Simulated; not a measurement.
A first try at an equation of state with a fit of Cs, space group I4/mmm, using the DFT code, driven from Python.

`cs.py`:
```python
"""Equation of state of Cs."""

import dft as az
import numpy as np

vectors0 = np.array([
    [-2.75007546, 2.75007546, 4.09723898],
    [2.75007546, -2.75007546, 4.09723898],
    [2.75007546, 2.75007546, -4.09723898],
])
sites = [
    ("Cs", (0.0, 0.0, 0.0)),
]


def on_lattice(cell):
    crystal = az.Crystal(lattice=az.Lattice.of(cell))
    for symbol, position in sites:
        crystal = crystal.atom(symbol, position)
    return crystal

# scale the volume, keep shape and fractions
volumes, energies, pressures = [], [], []
for scale in np.linspace(0.88, 1.12, 7):
    cell = vectors0 * scale ** (1 / 3)
    calc = (
        on_lattice(cell).calculation()
        .occupations("fermi_dirac", width=0.1)
        .basis(31 * az.Ry)
        .functional(az.Functional.PBE)
        .hubbard("Cs", "f", u_eff=4.0)
        .kpoints(6, 6, 6)
        .stress()
    )
    rep = calc.run(threads=1, backend="cpu").report
    volumes.append(abs(np.linalg.det(cell)) / len(sites))
    energies.append(rep["free_energy_ev"] / len(sites))
    pressures.append(np.trace(rep["stress_gpa"]) / 3)
    print(f"V = {volumes[-1]:8.4f} A^3/atom  F = {energies[-1]:.5f} eV/atom  P = {pressures[-1]:8.3f} GPa")

# third-order Birch-Murnaghan: a cubic in V^(-2/3)
x = np.array(volumes) ** (-2 / 3)
poly = np.polynomial.Polynomial.fit(x, energies, 3).convert()
roots = poly.deriv().roots()
x0 = min((r.real for r in roots if abs(r.imag) < 1e-9 and poly.deriv(2)(r.real) > 0), key=lambda r: abs(r - x.mean()))
v0 = x0 ** -1.5
b0 = 4 / 9 * poly.deriv(2)(x0) * v0 ** (-7 / 3) * 160.21766
b1 = 4 + 2 / 3 * x0 * poly.deriv(3)(x0) / poly.deriv(2)(x0)
print(f"V0 = {v0:.4f} A^3/atom, B0 = {b0:.1f} GPa, dB/dP = {b1:.2f}")
```

```console
$ python cs.py
Traceback (most recent call last):
  File "cs.py", line 35, in <module>
    rep = calc.run(threads=1, backend="cpu").report
          ~~~~~~~~^^^^^^^^^^^^^^^^^^^^^^^^^^
  ...
dft.RefusalError: inconsistent input (hamiltonian.hubbard.sites[].l, hamiltonian.hubbard.sites[].shell): the file of Cs doesn't list 4f, and it can't be added: PBE doesn't bind the shell 4f of the free atom, whose level lies at +0.78 eV. Type an atom or ion with it (hamiltonian.pseudopotentials.projection_atoms), take another file or name another shell
```
(Library frames cut from the traceback.)

Why does it end like this?

The fault: a Hubbard U is put on a shell that the element's potential lacks. The change:

```diff
--- before
+++ after
@@ -30,3 +30,2 @@
         .functional(az.Functional.PBE)
-        .hubbard("Cs", "f", u_eff=4.0)
         .kpoints(6, 6, 6)
```

The mended script runs so:

Running `python cs.py` prints:
```text
V = 109.0745 A^3/atom  F = -5670.77483 eV/atom  P =    0.175 GPa
V = 114.0324 A^3/atom  F = -5670.77861 eV/atom  P =    0.072 GPa
V = 118.9903 A^3/atom  F = -5670.77949 eV/atom  P =   -0.013 GPa
V = 123.9483 A^3/atom  F = -5670.77797 eV/atom  P =   -0.084 GPa
V = 128.9062 A^3/atom  F = -5670.77444 eV/atom  P =   -0.142 GPa
V = 133.8641 A^3/atom  F = -5670.76928 eV/atom  P =   -0.190 GPa
V = 138.8221 A^3/atom  F = -5670.76275 eV/atom  P =   -0.230 GPa
V0 = 118.1714 A^3/atom, B0 = 1.9 GPa, dB/dP = 3.54
```

Reading the output:
- Absolute energies stand on the zero of these potentials, so only differences at equal settings mean something.
- Shape and fractional positions are held along the curve, so the bulk modulus is an upper value where they are free to relax, by a factor of two or more in layered or hydrogen-bonded cells.
- Pressure is positive in compression.
- This isn't the structure that Cs takes at ambient conditions.
- Cost: of the order of 12 core-seconds.

(Lines on the test bed's own set-up are left out of the output.)
